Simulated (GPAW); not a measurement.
Set up this calculation in GPAW 26.7.0, as an ASE script.

* Task: equation of state
* Functional: r2SCAN
* Potentials or basis: GPAW PAW data sets (gpaw-data 1.2.1)
* Cutoff: 800 eV
* Basis: pw
* k mesh: 7 × 7 × 7
* Occupations: fermi-dirac, width 0.05 eV
* Spin: no spin polarisation
* Maxiter: 150
* Eos scales: [0.94, 0.96, 0.98, 1.0, 1.02, 1.04, 1.06]

LiLaO3:

```xyz
5
Lattice="3.8226 0.0000 0.0000 0.0000 3.8226 0.0000 0.0000 0.0000 3.8226" Properties=species:S:1:pos:R:3 pbc="T T T"
La    0.0000    0.0000    0.0000
O     0.0000    1.9113    1.9113
O     1.9113    0.0000    1.9113
O     1.9113    1.9113    0.0000
Li    1.9113    1.9113    1.9113
```

The cell comes from a database or a generator and needn't be the stable form of this composition.

These files were run (other wordings do the same):

run.py

```python
from ase import Atoms
from ase.eos import EquationOfState
from ase.io import Trajectory
from ase.units import GPa
from gpaw import GPAW, PW

atoms = Atoms(['La', 'O', 'O', 'O', 'Li'],
              cell=[[3.822632, 0.0, 0.0],
                    [0.0, 3.822632, 0.0],
                    [0.0, 0.0, 3.822632]],
              scaled_positions=[[0.0, 0.0, 0.0],
                                [0.0, 0.5, 0.5],
                                [0.5, 0.0, 0.5],
                                [0.5, 0.5, 0.0],
                                [0.5, 0.5, 0.5]],
              pbc=True)

traj = Trajectory('eos.traj', 'w')
volumes, energies = [], []
for x in [0.94, 0.96, 0.98, 1.0, 1.02, 1.04, 1.06]:
    a = atoms.copy()
    a.set_cell(atoms.cell * x**(1 / 3), scale_atoms=True)
    calc = GPAW(mode=PW(800),
                xc='MGGA_X_R2SCAN+MGGA_C_R2SCAN',
                kpts={'size': (7, 7, 7), 'gamma': True},
                occupations={'name': 'fermi-dirac', 'width': 0.05},
                nbands=32,
                convergence={'density': 1e-05, 'energy': 1e-05},
                maxiter=150,
                txt=f'eos-{x:.2f}.txt')
    a.calc = calc
    energies.append(a.get_potential_energy(force_consistent=True))
    volumes.append(a.get_volume())
    p = -a.get_stress()[:3].mean() / GPa
    calc.write(f'eos-{x:.2f}.gpw')
    traj.write(a)
    print(f'{x:.2f} {volumes[-1]:10.4f} A^3 {energies[-1]:14.6f} eV {p:9.3f} GPa', flush=True)

v0, e0, B = EquationOfState(volumes, energies, eos='birchmurnaghan').fit()
print(f'V0 = {v0:.4f} A^3, E0 = {e0:.6f} eV, B0 = {B / GPa:.2f} GPa')
```

Potentials or basis: GPAW PAW data sets (gpaw-data 1.2.1), pw.

Launch:

```console
$ OMP_NUM_THREADS=1 python run.py
```

It gave:

```
Equilibrium volume : 10.90 Å³/atom (rough: see the caveat)
Bulk modulus       : 138 GPa (rough)
```

Caveat: one-centre terms of the f shell are cut off; the data sets keep Ga 3d, Li 1s and Be 1s frozen, and some such compounds lay over 1.5 % in volume off other programs; the PAW data sets were made with another functional, which shifts forces and pressure a little.

Wall time 13 min on 1 thread of Arm Neoverse V1, on a shared host, peak memory 4.3 GiB.
